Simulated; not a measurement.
# The first electron to leave Re

Re stands in [Xe] 4f14 5d(3/2: 4, 5/2: 1) 6s2. From which sub-shell is an electron easiest to take? Each removal is a run of its own. The parent's configuration is the lowest that an earlier search found at this level.

Program: a radial shooting solver on a logarithmic mesh, Libxc functionals. Level of theory: Dirac Kohn-Sham, BLYP, spin-unpolarised, spherical densities, finite nucleus. These are calculated values, not measurements, unless marked.

2 further runs of the same task are left out: 2 set aside as unsound or not needed.

## Step 1: The atom as given

```
element            : rhenium (Z = 75)
charge             : 0
electrons          : 75
configuration      : [Xe] 4f14 5d(3/2: 4, 5/2: 1) 6s2
nuclear rms radius : 5.3698 fm
```

A shell typed twice in an input gives the lower j, then the higher j.

## Step 2: The parent, Re

The run's settings:

```text
Z 75
configuration [Xe] 4f14 5d4 5d1 6s2
relativity Dirac
functional b88,lyp
spin unpolarised
j_filling energy
nucleus finite rms 5.3698 fm
c 137.035999084
```

## Step 3: Remove 5d5/2: [Xe] 4f14 5d(3/2: 4, 5/2: 0) 6s2

Changes since step 2:

```diff
@@ -1,3 +1,3 @@
 Z 75
-configuration [Xe] 4f14 5d4 5d1 6s2
+configuration [Xe] 4f14 5d4 5d0 6s2
 relativity Dirac
```

## Step 4: Remove 5d3/2: [Xe] 4f14 5d(3/2: 3, 5/2: 1) 6s2

Changes since step 3:

```diff
@@ -1,3 +1,3 @@
 Z 75
-configuration [Xe] 4f14 5d4 5d0 6s2
+configuration [Xe] 4f14 5d3 5d1 6s2
 relativity Dirac
```

## Step 5: Remove 6s1/2: [Xe] 4f14 5d(3/2: 4, 5/2: 1) 6s1

Changes since step 4:

```diff
@@ -1,3 +1,3 @@
 Z 75
-configuration [Xe] 4f14 5d3 5d1 6s2
+configuration [Xe] 4f14 5d4 5d1 6s1
 relativity Dirac
```

## Step 6: Remove 4f7/2: [Xe] 4f(5/2: 6, 7/2: 7) 5d(3/2: 4, 5/2: 1) 6s2

Changes since step 5:

```diff
@@ -1,3 +1,3 @@
 Z 75
-configuration [Xe] 4f14 5d4 5d1 6s1
+configuration [Xe] 4f6 4f7 5d4 5d1 6s2
 relativity Dirac
```

## Step 7: Ion rearranged (move 5d5/2 to 6p1/2 after a removal): [Xe] 4f14 5d(3/2: 4, 5/2: 0) 6s1 6p(1/2: 1, 3/2: 0)

Changes since step 6:

```diff
@@ -1,3 +1,3 @@
 Z 75
-configuration [Xe] 4f6 4f7 5d4 5d1 6s2
+configuration [Xe] 4f14 5d4 5d0 6s1 6p1 6p0
 relativity Dirac
```

What does the calculation give? Wanted: for each run, case; final configuration; Δ-SCF; −ε of the level emptied.

**Answer**, as computed:

| case | final configuration | Δ-SCF (eV) | −ε of the level emptied (eV) |
| --- | --- | --- | --- |
| remove 6s1/2 | [Xe] 4f14 5d(3/2: 4, 5/2: 1) 6s1 | 9.101 | 5.761 |
| remove 5d5/2 | [Xe] 4f14 5d(3/2: 4, 5/2: 0) 6s2 | 9.191 | 4.664 |
| remove 5d3/2 | [Xe] 4f14 5d(3/2: 3, 5/2: 1) 6s2 | 10.176 | 5.530 |
| ion rearranged (move 5d5/2 to 6p1/2 after a removal) | [Xe] 4f14 5d(3/2: 4, 5/2: 0) 6s1 6p(1/2: 1, 3/2: 0) | 14.578 | - |
| remove 4f7/2 | [Xe] 4f(5/2: 6, 7/2: 7) 5d(3/2: 4, 5/2: 1) 6s2 | 50.350 | 40.378 |

In words: Removal from 6s1/2 costs least (9.101 eV), ahead of 5d5/2 (9.191 eV). The highest eigenvalue of the parent belongs to 5d5/2, so the eigenvalues alone would have pointed elsewhere. NIST lists 7.834 eV (measured), between the same two configurations. Spin polarisation and multiplet splitting are left out, so open shells lie too high by an amount that depends on their filling.

**Sources of the measured values.**

From NIST: ionisation energy of Re 7.83352 eV.

Run times: 6 timed runs behind this took 0.22 to 5.4 s of wall time each (median 0.24 s), on one thread (processor not recorded).
